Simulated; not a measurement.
# C2HBrClF: one molecule under many settings

Aim: run C2HBrClF under a spread of inputs, and see what each costs and gives.

Program: an electronic-structure code, Gaussian basis. Level of theory: the settings change from run to run. These are calculated values, not measurements.

### Step 1. The relaxed structure

The structure was relaxed beforehand with PBE0-D4 in a triple-zeta def2 set.

SMILES `F/C=C(/Cl)Br`, 6 atoms, charge 0, spin multiplicity 1.

Atoms are counted from 1 here; the program's logs count them from 0.

Bond lengths: F1–C2 1.325 Å, C2–C3 1.326 Å, C2–H6 1.083 Å, C3–Cl4 1.708 Å, C3–Br5 1.867 Å. Angles: F1–C2–C3 122.1°, F1–C2–H6 114.5°, C3–C2–H6 123.3°, C2–C3–Cl4 120.3°, C2–C3–Br5 122.2°, Cl4–C3–Br5 117.5°.

### Step 2. B2GP-PLYP/aug-cc-pVTZ

This run has a grid of angular degree 11.

The input, in.yaml:

```yaml
crystal:
  periodic: [false, false, false]
  atoms:
    - {symbol: F, position_ang: [-0.936009, 1.265295, 0.861665]}
    - {symbol: C, position_ang: [-0.448809, 0.063282, 0.592558]}
    - {symbol: C, position_ang: [0.355960, -0.157166, -0.437403]}
    - {symbol: Cl, position_ang: [0.956509, -1.727503, -0.739711]}
    - {symbol: Br, position_ang: [0.876649, 1.204671, -1.602792]}
    - {symbol: H, position_ang: [-0.762201, -0.712679, 1.279483]}
basis:
  gaussian: {orbitals: aug-cc-pVTZ, final_grid: {core_spheres: 5, valence_spheres: 4, degree: 11}}
hamiltonian: {xc: {name: B2GP-PLYP}}
```

Command:

```sh
$ dft run in.yaml --threads 4 --pin off --events-out ev --progress --plain --max-ram 10444MiB
```

The program printed:

```text
Functional definition: B2GP-PLYP
  name "B2GP-PLYP"
  cite "Karton, Tarnopolsky, Lamère, Schatz & Martin, J. Phys. Chem. A 112, 12868 (2008) doi:10.1021/jp801805p"
  cite "Becke, Phys. Rev. A 38, 3098 (1988) doi:10.1103/PhysRevA.38.3098"
  cite "Lee, Yang & Parr, Phys. Rev. B 37, 785 (1988) doi:10.1103/PhysRevB.37.785"
  parameter a = 0.65
  parameter c = 0.36
  exchange = (1 - a)*b88_x + a*exact_x
  correlation = (1 - c)*lyp_c + c*(mp2_os + mp2_ss)
1634 factors; integrals over basis functions are off by at most 1.1e-3 eV
mean field evaluation 1: about -87342.3650 eV, gradient 2.6e1 eV
mean field evaluation 2: about -87342.5288 eV, gradient 2.6e1 eV
mean field evaluation 4: about -87344.0935 eV, gradient 3.0e0 eV
mean field evaluation 8: about -87344.1189 eV, gradient 1.1e-1 eV
mean field evaluation 16: about -87344.1190 eV, gradient 8.1e-5 eV
mean field -87344.11896580 eV, -3209.8371680231 hartree, gradient 5.2e-6 eV, S^2 0.000000; 0 other end points of the search recorded, 0 dependent functions left out
17 core orbitals not correlated: weight in the atoms' cores, before any rotation towards them, 1.000 or more for the frozen orbitals, at most 0.000 for the correlated occupied ones
reference -87344.11907801 eV, -3209.8371721465 hartree; 20, 20 occupied and 233, 233 virtual orbitals, 1634 factors
second order -31.32841766 eV of doubles, -0.00000000 eV of singles
Total energy: -87355.39730837 eV, -3210.2516394675 hartree
```

It took 4.2 s on 4 threads of Intel Xeon 6975P-C, shared host; peak memory 0.99 GiB.

### Step 3. r2SCAN/cc-pVDZ

Set apart from the defaults: high accuracy, the search for lower states set to off.

in.yaml: that of step 2 with these lines changed.

```diff
@@ -10,3 +10,5 @@
 basis:
-  gaussian: {orbitals: aug-cc-pVTZ, final_grid: {core_spheres: 5, valence_spheres: 4, degree: 11}}
-hamiltonian: {xc: {name: B2GP-PLYP}}
+  gaussian: {orbitals: cc-pVDZ}
+hamiltonian: {xc: {name: r2SCAN}}
+accuracy: high
+scf: {lower_state_search: off}
```

Same command.

The program printed (excerpt; [...] marks lines left out):

```text
Functional definition: r2SCAN
  name "r2SCAN"
  cite "Furness, Kaplan, Ning, Perdew & Sun, J. Phys. Chem. Lett. 11, 8208 (2020) doi:10.1021/acs.jpclett.0c02405"
  cite "Furness, Kaplan, Ning, Perdew & Sun, J. Phys. Chem. Lett. 11, 9248 (2020) doi:10.1021/acs.jpclett.0c03077"
  parent r2scan
[...]
2019 factors; integrals over basis functions are off by at most 4.6e-9 eV
[...]
mean field -87370.98335420 eV, -3210.8244160873 hartree, gradient 3.5e-8 eV, S^2 0.000000; 0 other end points of the search recorded, 0 dependent functions left out
reference -87370.98335469 eV, -3210.8244161053 hartree; 37, 37 occupied and 55, 55 virtual orbitals, 2019 factors
Total energy: -87370.98335469 eV, -3210.8244161053 hartree
Checks for a lower state left out: stability, starts, cluster_reference, orbital_swaps, neighbouring_geometries, increment
```

Run time: 1.6 s. Hardware: 4 threads of Intel Xeon 6975P-C, shared host.

### Step 4. PBE/def2-TZVP

Options: a point charge of -1.00 e beside it, D3(BJ) dispersion.

in.yaml: that of step 3 with these lines changed.

```diff
@@ -10,5 +10,3 @@
 basis:
-  gaussian: {orbitals: cc-pVDZ}
-hamiltonian: {xc: {name: r2SCAN}}
-accuracy: high
-scf: {lower_state_search: off}
+  gaussian: {orbitals: def2-TZVP, point_charges: [{charge: -1.00, position_ang: [4.497, -0.602, -0.658]}]}
+hamiltonian: {xc: {name: PBE}, dispersion: d3bj}
```

Launched as before.

The program printed:

```text
Functional definition: PBE
  name "PBE"
  cite "Perdew, Burke & Ernzerhof, Phys. Rev. Lett. 77, 3865 (1996) doi:10.1103/PhysRevLett.77.3865"
  parent pbe
  parameter kappa = 0.804
  parameter beta = 0.06672455060314922
  exchange = pbe_x(kappa = kappa, mu = beta*pi^2/3)
  correlation = pbe_c(beta = beta)
1192 factors; their error is unknown
mean field evaluation 1: about -87347.7105 eV, gradient 6.3e1 eV
mean field evaluation 2: about -87320.9847 eV, gradient 1.2e2 eV
mean field evaluation 4: about -87356.7267 eV, gradient 5.2e0 eV
mean field evaluation 8: about -87356.7911 eV, gradient 1.9e-1 eV
mean field evaluation 16: about -87356.7549 eV, gradient 1.2e-4 eV
mean field -87356.75489578 eV, -3210.3015298849 hartree, gradient 3.0e-5 eV, S^2 0.000000; 0 other end points of the search recorded, 0 dependent functions left out
reference -87356.75492912 eV, -3210.3015311099 hartree; 37, 37 occupied and 147, 147 virtual orbitals, 1192 factors
Total energy: -87356.91404962 eV, -3210.3073786804 hartree
```

Run time: 0.75 s. Hardware: 4 threads of Intel Xeon 6975P-C, shared host.

### Step 5. rPW86-PBE/def2-mTZVPP

Options: coordinates scaled by 1.05, high accuracy.

The input, in.yaml:

```yaml
crystal:
  periodic: [false, false, false]
  atoms:
    - {symbol: F, position_ang: [-0.982809, 1.328560, 0.904748]}
    - {symbol: C, position_ang: [-0.471250, 0.066446, 0.622186]}
    - {symbol: C, position_ang: [0.373758, -0.165024, -0.459273]}
    - {symbol: Cl, position_ang: [1.004335, -1.813879, -0.776697]}
    - {symbol: Br, position_ang: [0.920481, 1.264904, -1.682932]}
    - {symbol: H, position_ang: [-0.800311, -0.748313, 1.343457]}
basis:
  gaussian: {orbitals: def2-mTZVPP}
hamiltonian: {xc: {name: rPW86-PBE}}
accuracy: high
output: {forces: true}
```

Launched as before.

The program printed (excerpt; [...] marks lines left out):

```text
Functional definition: rPW86-PBE
  name "rPW86-PBE"
  cite "Murray, Lee & Langreth, J. Chem. Theory Comput. 5, 2754 (2009) doi:10.1021/ct900365q"
  cite "Perdew, Burke & Ernzerhof, Phys. Rev. Lett. 77, 3865 (1996) doi:10.1103/PhysRevLett.77.3865"
  parent pbe
[...]
2478 factors; integrals over basis functions are off by at most 2.0e-8 eV
[...]
mean field -87418.79996889 eV, -3212.5816442658 hartree, gradient 8.6e-8 eV, S^2 0.000000; 0 other end points of the search recorded, 0 dependent functions left out
[...]
reference -87418.79997939 eV, -3212.5816446517 hartree; 37, 37 occupied and 93, 93 virtual orbitals, 2478 factors
Total energy: -87418.79997939 eV, -3212.5816446517 hartree
Atom 0 at    -0.982809     1.328560     0.904748 Å, force     0.560594    -1.255216    -0.352062 eV/Å
Atom 1 at    -0.471250     0.066446     0.622186 Å, force     0.811810    -0.585002    -0.918694 eV/Å
Atom 2 at     0.373758    -0.165024    -0.459273 Å, force    -1.092225     0.372590     1.373505 eV/Å
Atom 3 at     1.004335    -1.813879    -0.776697 Å, force    -0.412689     1.028802     0.224429 eV/Å
Atom 4 at     0.920481     1.264904    -1.682932 Å, force    -0.268103    -0.721771     0.606879 eV/Å
Atom 5 at    -0.800311    -0.748313     1.343457 Å, force     0.400613     1.160597    -0.934057 eV/Å
Dipole moment:    -0.037786    -0.182877     0.112449 e Å
```

Wall time 4 s (4 threads of Intel Xeon 6975P-C, shared host); peak memory 0.52 GiB.

Largest force 1.794 eV/Å, dipole 1.05 D.

### Step 6. B2GP-PLYP/aug-cc-pVDZ

This run has unrestricted orbitals, the search for lower states set to full.

The input, in.yaml:

```yaml
crystal:
  periodic: [false, false, false]
  atoms:
    - {symbol: F, position_ang: [-0.936009, 1.265295, 0.861665]}
    - {symbol: C, position_ang: [-0.448809, 0.063282, 0.592558]}
    - {symbol: C, position_ang: [0.355960, -0.157166, -0.437403]}
    - {symbol: Cl, position_ang: [0.956509, -1.727503, -0.739711]}
    - {symbol: Br, position_ang: [0.876649, 1.204671, -1.602792]}
    - {symbol: H, position_ang: [-0.762201, -0.712679, 1.279483]}
basis:
  gaussian: {orbitals: aug-cc-pVDZ}
magnetization: {spin_polarized: true, initial_magnetization: 0}
hamiltonian: {xc: {name: B2GP-PLYP}}
scf: {lower_state_search: full}
output: {forces: true}
```

Launched as before.

The program printed (excerpt; [...] marks lines left out):

```text
Functional definition: B2GP-PLYP
  name "B2GP-PLYP"
  cite "Karton, Tarnopolsky, Lamère, Schatz & Martin, J. Phys. Chem. A 112, 12868 (2008) doi:10.1021/jp801805p"
  cite "Becke, Phys. Rev. A 38, 3098 (1988) doi:10.1103/PhysRevA.38.3098"
  cite "Lee, Yang & Parr, Phys. Rev. B 37, 785 (1988) doi:10.1103/PhysRevB.37.785"
[...]
1431 factors; integrals over basis functions are off by at most 6.0e-4 eV
[...]
mean field -87340.46403101 eV, -3209.7028516468 hartree, gradient 8.7e-6 eV, S^2 0.000000; 2 other end points of the search recorded, 0 dependent functions left out
17 core orbitals not correlated: weight in the atoms' cores, before any rotation towards them, 1.000 or more for the frozen orbitals, at most 0.000 for the correlated occupied ones
reference -87340.46416751 eV, -3209.7028566630 hartree; 20, 20 occupied and 104, 104 virtual orbitals, 1431 factors
second order -23.99179296 eV of doubles, -0.00000000 eV of singles
[...]
Total energy: -87349.10121297 eV, -3210.0202622294 hartree
Atom 0 at    -0.936009     1.265295     0.861665 Å, force    -0.308533     0.776797     0.165251 eV/Å
Atom 1 at    -0.448809     0.063282     0.592558 Å, force    -0.134963    -0.563714     0.371962 eV/Å
Atom 2 at     0.355960    -0.157166    -0.437403 Å, force     0.133247     0.267846    -0.271477 eV/Å
Atom 3 at     0.956509    -1.727503    -0.739711 Å, force     0.247244    -0.656060    -0.121290 eV/Å
Atom 4 at     0.876649     1.204671    -1.602792 Å, force     0.112589     0.282971    -0.248179 eV/Å
Atom 5 at    -0.762201    -0.712679     1.279483 Å, force    -0.049585    -0.107840     0.103733 eV/Å
Dipole moment:    -0.054489    -0.167126     0.130119 e Å
```

Wall time 8.5 s (4 threads of Intel Xeon 6975P-C, shared host); peak memory 0.91 GiB.

Largest force 0.852 eV/Å, dipole 1.05 D, ⟨S²⟩ 0.000.

### Step 7. B97/ANO-RCC-VTZP

This run has charge -1, multiplicity 2, restricted open-shell orbitals, relativity set to none.

in.yaml: that of step 6 with these lines changed.

```diff
@@ -10,6 +10,6 @@
 basis:
-  gaussian: {orbitals: aug-cc-pVDZ}
-magnetization: {spin_polarized: true, initial_magnetization: 0}
-hamiltonian: {xc: {name: B2GP-PLYP}}
-scf: {lower_state_search: full}
+  gaussian: {orbitals: ANO-RCC-VTZP}
+total_charge: -1
+magnetization: {spin_polarized: false, initial_magnetization: 1}
+hamiltonian: {xc: {name: B97}, pseudopotentials: {relativity: none}}
 output: {forces: true}
```

The command is unchanged.

The program printed (excerpt; [...] marks lines left out):

```text
Functional definition: B97
  name "B97"
  cite "Becke, J. Chem. Phys. 107, 8554 (1997) doi:10.1063/1.475007"
[...]
      + integral(e_c_pw_opposite_spin*poly(b97_u_opposite, cos0, cos1, cos2))
1491 factors; their error is unknown
[...]
mean field -86766.49721217 eV, -3188.6099601031 hartree, gradient 2.7e-5 eV, S^2 0.750000; 11 other end points of the search recorded, 0 dependent functions left out
[...]
reference -86766.49726374 eV, -3188.6099619983 hartree; 38, 37 occupied and 143, 144 virtual orbitals, 1491 factors
WARN: the results are in doubt because the basis set is contracted for relativity, which is off
Total energy: -86766.49726374 eV, -3188.6099619983 hartree
Atom 0 at    -0.936009     1.265295     0.861665 Å, force    -0.222782     0.634925     0.094770 eV/Å
Atom 1 at    -0.448809     0.063282     0.592558 Å, force     0.346468    -0.947721    -0.160555 eV/Å
Atom 2 at     0.355960    -0.157166    -0.437403 Å, force    -0.746975    -0.446660     1.172008 eV/Å
Atom 3 at     0.956509    -1.727503    -0.739711 Å, force     0.154769    -0.766174     0.041986 eV/Å
Atom 4 at     0.876649     1.204671    -1.602792 Å, force     0.638881     1.650401    -1.423102 eV/Å
Atom 5 at    -0.762201    -0.712679     1.279483 Å, force    -0.170360    -0.124770     0.274892 eV/Å
Dipole moment:     0.719558     0.511305    -1.155869 e Å
In doubt: the basis set is contracted for relativity, which is off
```

Wall time 26 s (4 threads of Intel Xeon 6975P-C, shared host); peak memory 1.2 GiB.

Largest force 2.271 eV/Å. The log holds a warning on this run.

### Step 8. wB97M-V/def2-SVPD

in.yaml: that of step 7 with these lines changed.

```diff
@@ -10,6 +10,4 @@
 basis:
-  gaussian: {orbitals: ANO-RCC-VTZP}
-total_charge: -1
-magnetization: {spin_polarized: false, initial_magnetization: 1}
-hamiltonian: {xc: {name: B97}, pseudopotentials: {relativity: none}}
+  gaussian: {orbitals: def2-SVPD}
+hamiltonian: {xc: {name: wB97M-V}}
 output: {forces: true}
```

Launched as before.

The program printed (excerpt; [...] marks lines left out):

```text
Functional definition: wB97M-V
  name "wB97M-V"
  cite "Mardirossian & Head-Gordon, J. Chem. Phys. 144, 214110 (2016) doi:10.1063/1.4952647"
  cite "Becke, J. Chem. Phys. 107, 8554 (1997) doi:10.1063/1.475007"
  cite "Vydrov & Van Voorhis, J. Chem. Phys. 133, 244103 (2010) doi:10.1063/1.3521275"
  # Of w^i u^j: cxij and so on, Table III.
[...]
  gx(w, u) = 1 - cx + cx01*u + cx10*w
  gss(w, u) = css00 + css04*u^4 + css10*w + css20*w^2 + css43*w^4*u^3
  gos(w, u) = cos00 + cos10*w + (cos20 + cos21*u)*w^2 + (cos60 + cos61*u)*w^6
[...]
      + integral(e_c_pw_mod_opposite_spin*gos(b97_w_opposite, b97_u_opposite)) + vv10(b, c)
1343 factors; integrals over basis functions are off by at most 9.9e-4 eV
388 factors; integrals over basis functions are off by at most 2.1e-5 eV
[...]
mean field -87353.61499715 eV, -3210.1861407383 hartree, gradient 6.9e-5 eV, S^2 0.000000; 0 other end points of the search recorded, 0 dependent functions left out
[...]
reference -87353.61506063 eV, -3210.1861430711 hartree; 37, 37 occupied and 102, 102 virtual orbitals, 1343 factors
Total energy: -87353.61506063 eV, -3210.1861430711 hartree
Atom 0 at    -0.936009     1.265295     0.861665 Å, force    -0.105839     0.313695     0.041025 eV/Å
Atom 1 at    -0.448809     0.063282     0.592558 Å, force    -0.046352    -0.089907     0.093354 eV/Å
Atom 2 at     0.355960    -0.157166    -0.437403 Å, force    -0.038505     0.319238    -0.053106 eV/Å
Atom 3 at     0.956509    -1.727503    -0.739711 Å, force     0.214383    -0.519923    -0.121402 eV/Å
Atom 4 at     0.876649     1.204671    -1.602792 Å, force     0.053906     0.145487    -0.122143 eV/Å
Atom 5 at    -0.762201    -0.712679     1.279483 Å, force    -0.077593    -0.168589     0.162273 eV/Å
Dipole moment:    -0.059440    -0.157944     0.133859 e Å
```

It took 3.4 s on 4 threads of Intel Xeon 6975P-C, shared host; peak memory 0.56 GiB.

Largest force 0.575 eV/Å, dipole 1.03 D.

### Step 9. HF/aug-cc-pVDZ

Set apart from the defaults: multiplicity 3.

in.yaml: that of step 8 with these lines changed.

```diff
@@ -10,4 +10,4 @@
 basis:
-  gaussian: {orbitals: def2-SVPD}
-hamiltonian: {xc: {name: wB97M-V}}
-output: {forces: true}
+  gaussian: {orbitals: aug-cc-pVDZ}
+magnetization: {spin_polarized: true, initial_magnetization: 2}
+hamiltonian: {xc: {name: HF}}
```

The command is unchanged.

The program printed:

```text
Functional definition: HF
  name "HF"
  cite "Fock, Z. Phys. 61, 126 (1930) doi:10.1007/BF01340294"
  parent pbe
  exchange = exact_x
  correlation = 0
1431 factors; integrals over basis functions are off by at most 6.0e-4 eV
mean field evaluation 1: about -87276.6506 eV, gradient 1.6e1 eV
mean field evaluation 2: about -87276.6800 eV, gradient 1.6e1 eV
mean field evaluation 4: about -87278.4257 eV, gradient 3.5e0 eV
mean field evaluation 8: about -87278.6218 eV, gradient 6.0e-1 eV
mean field evaluation 16: about -87278.6612 eV, gradient 1.1e-1 eV
mean field evaluation 32: about -87278.6630 eV, gradient 6.8e-4 eV
mean field evaluation 64: about -87280.4450 eV, gradient 2.3e-5 eV
mean field -87280.44499860 eV, -3207.4971928880 hartree, gradient 2.3e-5 eV, S^2 2.036659; 2 other end points of the search recorded, 0 dependent functions left out
reference -87280.44499860 eV, -3207.4971928880 hartree; 38, 36 occupied and 103, 105 virtual orbitals, 1431 factors
Total energy: -87280.44499860 eV, -3207.4971928880 hartree
```

Wall time 5.5 s (4 threads of Intel Xeon 6975P-C, shared host); peak memory 0.59 GiB.

⟨S²⟩ 2.037.

### Step 10. r2SCAN0/6-31G

Options: multiplicity 3, coordinates scaled by 1.25, density fitting with def2-universal-jkfit, D4 dispersion, high accuracy.

The input, in.yaml:

```yaml
crystal:
  periodic: [false, false, false]
  atoms:
    - {symbol: F, position_ang: [-1.170011, 1.581619, 1.077081]}
    - {symbol: C, position_ang: [-0.561012, 0.079102, 0.740697]}
    - {symbol: C, position_ang: [0.444950, -0.196457, -0.546753]}
    - {symbol: Cl, position_ang: [1.195637, -2.159379, -0.924639]}
    - {symbol: Br, position_ang: [1.095811, 1.505838, -2.003490]}
    - {symbol: H, position_ang: [-0.952752, -0.890848, 1.599354]}
basis:
  gaussian: {orbitals: 6-31G, fitting: {mean_field: def2-universal-jkfit}}
magnetization: {spin_polarized: true, initial_magnetization: 2}
hamiltonian: {xc: {name: r2SCAN0}, dispersion: d4}
accuracy: high
output: {forces: true}
```

Same command.

The program printed (excerpt; [...] marks lines left out):

```text
Functional definition: r2SCAN0
  name "r2SCAN0"
  cite "Bursch, Neugebauer, Ehlert & Grimme, J. Chem. Phys. 156, 134105 (2022) doi:10.1063/5.0086040"
  cite "Furness, Kaplan, Ning, Perdew & Sun, J. Phys. Chem. Lett. 11, 8208 (2020) doi:10.1021/acs.jpclett.0c02405"
  cite "Furness, Kaplan, Ning, Perdew & Sun, J. Phys. Chem. Lett. 11, 9248 (2020) doi:10.1021/acs.jpclett.0c03077"
  parent r2scan
[...]
639 factors; integrals over basis functions are off by at most 8.5e-2 eV
[...]
mean field -87350.86857266 eV, -3210.0852115000 hartree, gradient 2.7e-8 eV, S^2 2.029022; 3 other end points of the search recorded, 0 dependent functions left out
[...]
reference -87350.86857385 eV, -3210.0852115437 hartree; 38, 36 occupied and 33, 35 virtual orbitals, 639 factors
Total energy: -87350.91062051 eV, -3210.0867567298 hartree
Atom 0 at    -1.170011     1.581619     1.077081 Å, force     2.060082    -5.016163    -1.159942 eV/Å
Atom 1 at    -0.561012     0.079102     0.740697 Å, force    -0.426663     0.257220     0.499501 eV/Å
Atom 2 at     0.444950    -0.196457    -0.546753 Å, force    -1.340251     1.260372     1.419008 eV/Å
Atom 3 at     1.195637    -2.159379    -0.924639 Å, force    -0.771743     1.175139     0.668039 eV/Å
Atom 4 at     1.095811     1.505838    -2.003490 Å, force    -0.726423    -1.215436     1.398825 eV/Å
Atom 5 at    -0.952752    -0.890848     1.599354 Å, force     1.204999     3.538868    -2.825432 eV/Å
Dipole moment:    -0.324074    -0.238123     0.523181 e Å
```

Wall time 4.6 s (4 threads of Intel Xeon 6975P-C, shared host).

Largest force 5.545 eV/Å, dipole 3.17 D, ⟨S²⟩ 2.029.

### Step 11. The runs in one table

```
                level  charge  multiplicity               geometry  functions  energy (eV)    time
B2GP-PLYP/aug-cc-pVTZ       0             1                relaxed        270   -87355.397   4.2 s
       r2SCAN/cc-pVDZ       0             1                relaxed         92   -87370.983   1.6 s
        PBE/def2-TZVP       0             1  relaxed, point charge        184   -87356.914  0.75 s
rPW86-PBE/def2-mTZVPP       0             1                 scaled        130   -87418.800     4 s
B2GP-PLYP/aug-cc-pVDZ       0             1                relaxed        141   -87349.101   8.5 s
     B97/ANO-RCC-VTZP      -1             2                relaxed        181   -86766.497    26 s
    wB97M-V/def2-SVPD       0             1                relaxed        139   -87353.615   3.4 s
       HF/aug-cc-pVDZ       0             3                relaxed        141   -87280.445   5.5 s
        r2SCAN0/6-31G       0             3                 scaled         71   -87350.911   4.6 s
```

### Step 12. Summary of results

| quantity | value |
| --- | --- |
| runs | 9 |
| quickest | PBE/def2-TZVP, 0.75 s |
| slowest | B97/ANO-RCC-VTZP, 26 s |
| spread of total energies, same state and geometry | 21.9 eV |
| dipole, same state and geometry | 1.03 to 1.05 D |

In words: Run time spans a factor of 34, from PBE/def2-TZVP to B97/ANO-RCC-VTZP. The jobs differ in tasks and options as well as level. Total energies at one charge and spin differ by 22 eV between levels, so only differences within one level mean anything. At the PBE0-D4/def2-TZVP geometry and in the same state, the sound runs without point charges leave forces up to 0.85 eV/Å (B2GP-PLYP/aug-cc-pVDZ), against 1.8 eV/Å where the atoms were moved.
